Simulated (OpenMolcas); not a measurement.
**Pt⁵⁺ among point charges: CASSCF and CASPT2 levels and susceptibility**

Aim: the splitting of the states of Pt⁵⁺ in the field of 2 point charges, its lowest levels with spin-orbit coupling and its magnetic susceptibility.

Program: OpenMolcas 26.06. Level of theory: state-averaged CASSCF and CASPT2, spin-orbit coupling by RASSI with atomic mean-field integrals. These are calculated values, not measurements, unless marked.

### 1 The atom as given

| Quantity | Value |
| --- | --- |
| Species | Pt⁵⁺ (platinum, Z = 78, 73 electrons) |
| Basis | ANO-RCC-VTZP [8s7p5d3f1g], 84 functions |
| Scalar Hamiltonian | DKH2, point nucleus |
| Inactive shells | 1s 2s 2p 3s 3p 3d 4s 4p 4d 4f 5s 5p |
| Active space | 5 electrons in 5 orbitals (5d) |
| Some configurations of this space | 5d⁵ |
| Orbitals | optimised for each spin and parity, averaged over all roots |

Outer shells as boxes (Hund's rule):

5d5
```
5d [↑ ][↑ ][↑ ][↑ ][↑ ]
```

The ion sits among 2 point charges of -1.5 e arranged as a linear pair (D∞h), 1.94 Å from the ion.

The work runs as a chain of OpenMolcas steps in one folder; each step below is one input file. Labels, J, g values, rates, χT and fits are worked out afterwards by a script from the matrices that RASSI stores. The input lists half of the charges; inversion (Group=XYZ) makes the rest.

### 2 Basis and integrals

Contents of a.inp:

```
&GATEWAY
Coord
1

Pt 0.0 0.0 0.0
Basis=ANO-RCC-VTZP
Group=XYZ
NoMove
AngMom=0.0 0.0 0.0
AMFI
XField
1 Angstrom 0
0.000000 0.000000 1.940000 -1.500000
&SEWARD
```

The program printed:

```text
Basis set label: PT.ANO-RCC...8S7P5D3F1G.

      Electronic valence basis set:
      ------------------
      Associated Effective Charge  78.000000 au
      Associated Actual Charge     78.000000 au
      Nuclear Model: Point charge

      Shell  nPrim  nBasis  Cartesian Spherical Contaminant
         s      24       8        X
         p      21       7        X
         d      15       5                 X
         f      11       3                 X
         g       4       1                 X
                  Relativistic Douglas-Kroll-Hess integrals:
                    - DKH order of Hamiltonian: 2
                    - DKH order of Properties : 0
                  Atomic mean-field integrals
```

### 3 CASSCF: sextets of even parity, 1 root

Contents of a.inp:

```
&RASSCF
FileOrb=start.orb
Symmetry=1
Spin=6
nActEl=5 0 0
Inactive=15 19
Ras2=5 0
CIRoot=1 1 1
SDav=1
CIMx=300
Iter=120 100
PrWF=0.3
OrbListing=Nothing
MaxOrb=0
>>> COPY $Project.JobIph JOB001
```

start.orb holds the contracted functions of the basis, ordered by shell, or the orbitals of the step before.

The program printed, cut to the lines that bear on the results:

```text
[...]
      Number of active orbitals                  5
[...]
      Spin quantum number                      2.5
[...]
      Active orbitals                            5   0
[...]
      Number of CSFs                             1
      Number of root(s) required                 1
[...]
      Convergence after  9 iterations
[...]
      Natural orbitals and occupation numbers for root  1
      sym 1:   1.000000   1.000000   1.000000   1.000000   1.000000
::    RASSCF root number  1 Total energy: -18394.43198580
```

### 4 CASSCF: quartets of even parity, 24 roots

Contents of a.inp:

```
&RASSCF
FileOrb=start.orb
Symmetry=1
Spin=4
nActEl=5 0 0
Inactive=15 19
Ras2=5 0
CIRoot=24 24 1
SDav=24
CIMx=300
Iter=120 100
PrWF=0.3
OrbListing=Nothing
MaxOrb=0
>>> COPY $Project.JobIph JOB002
```

The program printed, cut to the lines that bear on the results:

```text
[...]
      Number of active orbitals                  5
[...]
      Spin quantum number                      1.5
[...]
      Active orbitals                            5   0
[...]
      Number of CSFs                            24
      Number of root(s) required                24
[...]
      Convergence after  7 iterations
[...]
      Natural orbitals and occupation numbers for root  1
      sym 1:   1.794731   1.000000   0.205269   1.000000   1.000000
      Natural orbitals and occupation numbers for root  2
      sym 1:   1.000000   1.000000   0.205269   1.000000   1.794731
      Natural orbitals and occupation numbers for root  3
      sym 1:   1.337945   0.662055   1.000000   0.662055   1.337945
::    RASSCF root number  1 Total energy: -18394.32554690
::    RASSCF root number  2 Total energy: -18394.32554690
::    RASSCF root number  3 Total energy: -18394.31053926
[...]
::    RASSCF root number 21 Total energy: -18394.18903576
::    RASSCF root number 22 Total energy: -18394.18903576
::    RASSCF root number 23 Total energy: -18394.16839441
::    RASSCF root number 24 Total energy: -18394.16839441
```

### 5 Reference wave functions, doublets of even parity, 75 roots

Contents of a.inp:

```
&RASSCF
FileOrb=start.orb
Symmetry=1
Spin=2
nActEl=5 0 0
Inactive=15 19
Ras2=5 0
CIRoot=75 75 1
SDav=75
CIMx=300
Iter=120 100
PrWF=0.3
OrbListing=Nothing
MaxOrb=0
>>> COPY $Project.JobIph JOB003
```

The program printed, cut to the lines that bear on the results:

```text
[...]
      Number of active orbitals                  5
[...]
      Spin quantum number                      0.5
[...]
      Active orbitals                            5   0
[...]
      Number of CSFs                            75
      Number of root(s) required                75
[...]
      Convergence after  7 iterations
[...]
      Natural orbitals and occupation numbers for root  1
      sym 1:   1.349990   1.349990   0.300019   1.000000   1.000000
      Natural orbitals and occupation numbers for root  2
      sym 1:   1.349990   1.349990   0.300019   1.000000   1.000000
      Natural orbitals and occupation numbers for root  3
      sym 1:   1.363935   1.352861   0.506526   1.101424   0.675253
::    RASSCF root number  1 Total energy: -18394.25443706
::    RASSCF root number  2 Total energy: -18394.25443706
::    RASSCF root number  3 Total energy: -18394.25315376
[...]
::    RASSCF root number 27 Total energy: -18394.21874077
::    RASSCF root number 28 Total energy: -18394.20887896
::    RASSCF root number 29 Total energy: -18394.20887896
::    RASSCF root number 30 Total energy: -18394.20574584
```

### 6 RASSI: spin-orbit coupling between the states

Contents of a.inp:

```
&RASSI
NrOfJobIphs=3 1 24 75
1
1 2 3 4 5 6 7 8 9 10 11 12 13 14 15 16 17 18 19 20 21 22 23 24
1 2 3 4 5 6 7 8 9 10 11 12 13 14 15 16 17 18 19 20 21 22 23 24 25 26 27
28 29 30 31 32 33 34 35 36 37 38 39 40 41 42 43 44 45 46 47 48 49 50 51
52 53 54 55 56 57 58 59 60 61 62 63 64 65 66 67 68 69 70 71 72 73 74 75
IphNames
JOB001
JOB002
JOB003
EJob
SpinOrbit
DIPRint=1.0
SOCoupling=1000.0
Subsets=2
Property=9
'ANGMOM' 1 'ANGMOM' 2 'ANGMOM' 3 'MLTPL  1' 1 'MLTPL  1' 2 'MLTPL  1' 3
'AMFI' 1 'AMFI' 2 'AMFI' 3
SOProperty=3
'ANGMOM' 1 'ANGMOM' 2 'ANGMOM' 3
```

The program printed:

```text
SPIN-FREE ENERGIES:
  (Shifted by EMIN (a.u.) =     -18394.4319858042)

 SF State       Relative EMIN(au)   Rel lowest level(eV)    D:o, cm**(-1)      L_eff

     1             0.0000000000        0.0000000000              0.0000         0.0
     2             0.1064389002        2.8963500256          23360.6384         3.4
     3             0.1064389002        2.8963500256          23360.6384         3.4
     4             0.1214465487        3.3047289439          26654.4365         3.9
     5             0.1214465487        3.3047289439          26654.4365         3.9
     6             0.1253141918        3.4099728760          27503.2861         3.8
     7             0.1253141918        3.4099728760          27503.2861         3.8
     8             0.1312546805        3.5716218064          28807.0726         1.5
     9             0.1312546805        3.5716218064          28807.0726         1.5
    10             0.1341359299        3.6500245983          29439.4338         4.0
    11             0.1403568345        3.8193040359          30804.7645         4.0
    12             0.1403568345        3.8193040359          30804.7645         4.0
    13             0.1511074065        4.1118420026          33164.2423         2.9
    14             0.1511074065        4.1118420026          33164.2423         2.9
    15             0.1630930877        4.4379890041          35794.7953         1.0
    16             0.1763881475        4.7997660096          38712.7236         2.0
    26             0.1775487396        4.8313473296          38967.4442         5.2
    27             0.1775487396        4.8313473296          38967.4442         5.2
    28             0.1788320404        4.8662677232          39249.0961         5.4
    29             0.1788320404        4.8662677232          39249.0961         5.4
    30             0.1799512487        4.8967229342          39494.7340         5.6
    31             0.1835913456        4.9957750158          40293.6429         5.8
    32             0.1835913456        4.9957750158          40293.6429         5.8
    33             0.1856177019        5.0509149804          40738.3767         5.7
    34             0.1856177019        5.0509149804          40738.3767         5.7
    35             0.1863072532        5.0696786276          40889.7157         5.8
    36             0.1863072532        5.0696786276          40889.7157         5.8
    37             0.1911078668        5.2003099793          41943.3286         3.5
    38             0.1911078668        5.2003099793          41943.3286         3.5
    39             0.1935908901        5.2678764849          42488.2892         3.4
    17             0.1936083795        5.2683523961          42492.1277         1.9
    18             0.1936083795        5.2683523961          42492.1277         1.9
    40             0.1986605760        5.4058296650          43600.9567         4.1
    41             0.1986605760        5.4058296650          43600.9567         4.1
    42             0.1991232030        5.4184183879          43702.4916         6.0
    43             0.1991232030        5.4184183879          43702.4916         6.0
    44             0.2049605554        5.5772608378          44983.6423         2.7
    45             0.2049605554        5.5772608378          44983.6423         2.7
    46             0.2065765615        5.6212346040          45338.3147         2.3
    47             0.2073143033        5.6413095814          45500.2303         4.6
Eigenvalues of complex Hamiltonian:
   -----------------------------------
  (Shifted by EMIN (a.u.) =     -18394.4319858042)

 SO State       Relative EMIN(au)   Rel lowest level(eV)    D:o, cm**(-1)     J-value

     1            -0.0264041132        0.0000000000              0.0000         1.2
     2            -0.0264041132        0.0000000000              0.0000         1.2
     3            -0.0232519708        0.0857741648            691.8153         2.1
     4            -0.0232519708        0.0857741648            691.8153         2.1
     5            -0.0218106106        0.1249955716           1008.1573         2.5
     6            -0.0218106106        0.1249955716           1008.1573         2.5
     7             0.0468273294        1.9927290696          16072.4439         1.4
     8             0.0468273294        1.9927290696          16072.4439         1.4
     9             0.0669076076        2.5391412756          20479.5555         2.2
    10             0.0669076076        2.5391412756          20479.5555         2.2
    11             0.0720574690        2.6792761437          21609.8195         2.0
    12             0.0720574690        2.6792761437          21609.8195         2.0
    13             0.0779795809        2.8404250165          22909.5728         2.3
    14             0.0779795809        2.8404250165          22909.5728         2.3
    15             0.0890659550        3.1421006238          25342.7506         2.6
    16             0.0890659550        3.1421006238          25342.7506         2.6
    17             0.0896780235        3.1587558580          25477.0842         2.4
    18             0.0896780235        3.1587558580          25477.0842         2.4
    19             0.0926990801        3.2409629954          26140.1294         3.4
    20             0.0926990801        3.2409629954          26140.1294         3.4
    21             0.0957857817        3.3249564256          26817.5821         3.4
    22             0.0957857817        3.3249564256          26817.5821         3.4
    23             0.0965602102        3.3460296981          26987.5495         3.6
    24             0.0965602102        3.3460296981          26987.5495         3.6
    25             0.0986158802        3.4019673277          27438.7170         3.7
    26             0.0986158802        3.4019673277          27438.7170         3.7
    27             0.1043783793        3.5587729160          28703.4393         4.8
    28             0.1043783793        3.5587729160          28703.4393         4.8
    29             0.1055176745        3.5897747182          28953.4857         3.9
    30             0.1055176745        3.5897747182          28953.4857         3.9
    31             0.1062300941        3.6091606433          29109.8437         3.3
    32             0.1062300941        3.6091606433          29109.8437         3.3
    33             0.1091458495        3.6885023913          29749.7781         2.9
    34             0.1091458495        3.6885023913          29749.7781         2.9
    35             0.1116088539        3.7555241532          30290.3451         2.0
    36             0.1116088539        3.7555241532          30290.3451         2.0
    37             0.1141448569        3.8245323103          30846.9334         1.9
    38             0.1141448569        3.8245323103          30846.9334         1.9
    39             0.1187993811        3.9511883667          31868.4834         3.9
    40             0.1187993811        3.9511883667          31868.4834         3.9
    41             0.1191673110        3.9612002489          31949.2347         3.5
Weights of the five most important spin-orbit-free states for each spin-orbit state.

 SO State  Total energy (au)           Spin-free states, spin, and weights
 -------------------------------------------------------------------------------------------------------
    1        -0.026404       1 2.5  0.7911    8 1.5  0.0744    9 1.5  0.0744   17 1.5  0.0117   18 1.5  0.0117
    2        -0.026404       1 2.5  0.7911    9 1.5  0.0744    8 1.5  0.0744   18 1.5  0.0117   17 1.5  0.0117
    3        -0.023252       1 2.5  0.8461   15 1.5  0.0446    9 1.5  0.0294    8 1.5  0.0294   17 1.5  0.0129
    4        -0.023252       1 2.5  0.8461   15 1.5  0.0446    9 1.5  0.0294    8 1.5  0.0294   18 1.5  0.0129
    5        -0.021811       1 2.5  0.8690   15 1.5  0.0684   17 1.5  0.0129   18 1.5  0.0129    9 1.5  0.0112
    6        -0.021811       1 2.5  0.8690   15 1.5  0.0684   18 1.5  0.0129   17 1.5  0.0129    9 1.5  0.0112
    7         0.046827       3 1.5  0.1437    2 1.5  0.1437    1 2.5  0.1037    8 1.5  0.0783    9 1.5  0.0783
    8         0.046827       3 1.5  0.1437    2 1.5  0.1437    1 2.5  0.1037    8 1.5  0.0783    9 1.5  0.0783
    9         0.066908       3 1.5  0.3772    2 1.5  0.3772    4 1.5  0.0606    5 1.5  0.0606   51 0.5  0.0327
   10         0.066908       3 1.5  0.3772    2 1.5  0.3772    4 1.5  0.0606    5 1.5  0.0606   51 0.5  0.0327
   11         0.072057       2 1.5  0.1359    3 1.5  0.1359    7 1.5  0.0744    6 1.5  0.0744   44 0.5  0.0697
   12         0.072057       2 1.5  0.1359    3 1.5  0.1359    7 1.5  0.0744    6 1.5  0.0744   44 0.5  0.0697
```

These steps: 37 s of run time, 1 thread, shared host.

Spin-free states, with their symmetry labels:

| state | degeneracy | E (cm-1) | free-ion L (%) |
| --- | --- | --- | --- |
| 6Sigma | 1 | 0 | S (100) |
| 4Delta | 2 | 23361 | G (55) |
| 4Phi | 2 | 26654 | G (87) |
| 4Pi | 2 | 27503 | G (88) |
| 4Pi | 2 | 28807 | P (56) |
| 4Sigma | 1 | 29439 | G (99) |
| 4Gamma | 2 | 30805 | G (100) |
| 4Delta | 2 | 33164 | D (60) |
| 4Sigma | 1 | 35795 | P (100) |
| 4Sigma | 1 | 38713 | D (99) |
| 2Gamma | 2 | 38967 | I (48) |
| 2Pi | 2 | 39249 | I (72) |
| 2Sigma | 1 | 39495 | I (84) |
| 2Delta | 2 | 40294 | I (89) |
| 2Phi | 2 | 40738 | I (82) |
| 2H | 2 | 40890 | I (82) |
| 2Delta | 2 | 41943 | D (32) |
| 2Sigma | 1 | 42488 | F (77) |
| 4Pi | 2 | 42492 | D (43) |
| 2Pi | 2 | 43601 | F (25) |
| 2I | 2 | 43702 | I (100) |
| 2Pi | 2 | 44984 | F (58) |
| 2Sigma | 1 | 45338 | D (80) |
| 2Phi | 2 | 45500 | H (38) |

With spin-orbit coupling:

```tsv
E (cm-1)	Degeneracy	2S+1	g
0.0	2	6	0.00 0.00 9.51
691.8	2	6	0.00 0.00 5.78
1008	2	6	1.94 5.82 5.82
16072	2	4	0.00 0.00 6.19
20480	2	4	0.00 0.00 9.52
21610	2	4	0.00 0.00 2.95
22910	2	4	0.00 0.00 3.32
25343	2	4	0.00 0.00 11.38
25477	2	4	0.60 2.38 2.38
26140	2	4	0.00 0.00 7.20
26818	2	4	0.09 2.34 2.34
26988	2	4	0.00 0.00 8.30
27439	2	4	0.00 0.00 4.81
28703	2	4	0.00 0.00 4.07
28953	2	4	1.72 1.72 1.80
29110	2	4	0.69 2.80 2.80
29750	2	4	0.00 0.00 1.74
30290	2	4	0.00 0.00 6.64
30847	2	4	0.00 0.00 13.23
31868	2	4	0.00 0.00 3.80
31949	2	4	0.00 0.00 3.53
32471	2	4	0.83 0.83 1.43
33022	2	4	1.12 4.73 4.73
33133	2	4	0.00 0.00 4.47
```

The table of states holds 24 of 58 computed; the rest, higher up, is left out. Principal g values are given for doublets only; a zero marks a field direction without first-order Zeeman splitting.

Powder χT (cm³ K/mol): 2.83 at 2 K, 2.84 at 5 K, 2.85 at 10 K, 2.87 at 20 K, 2.94 at 50 K, 3.06 at 100 K, 3.17 at 150 K, 3.28 at 200 K, 3.38 at 250 K, 3.47 at 300 K.

(Part 1 of 2 ends here.)

Of two timed runs behind this, the shorter needed 27 s of wall time and the longer 37 s, on one thread (processor not recorded).
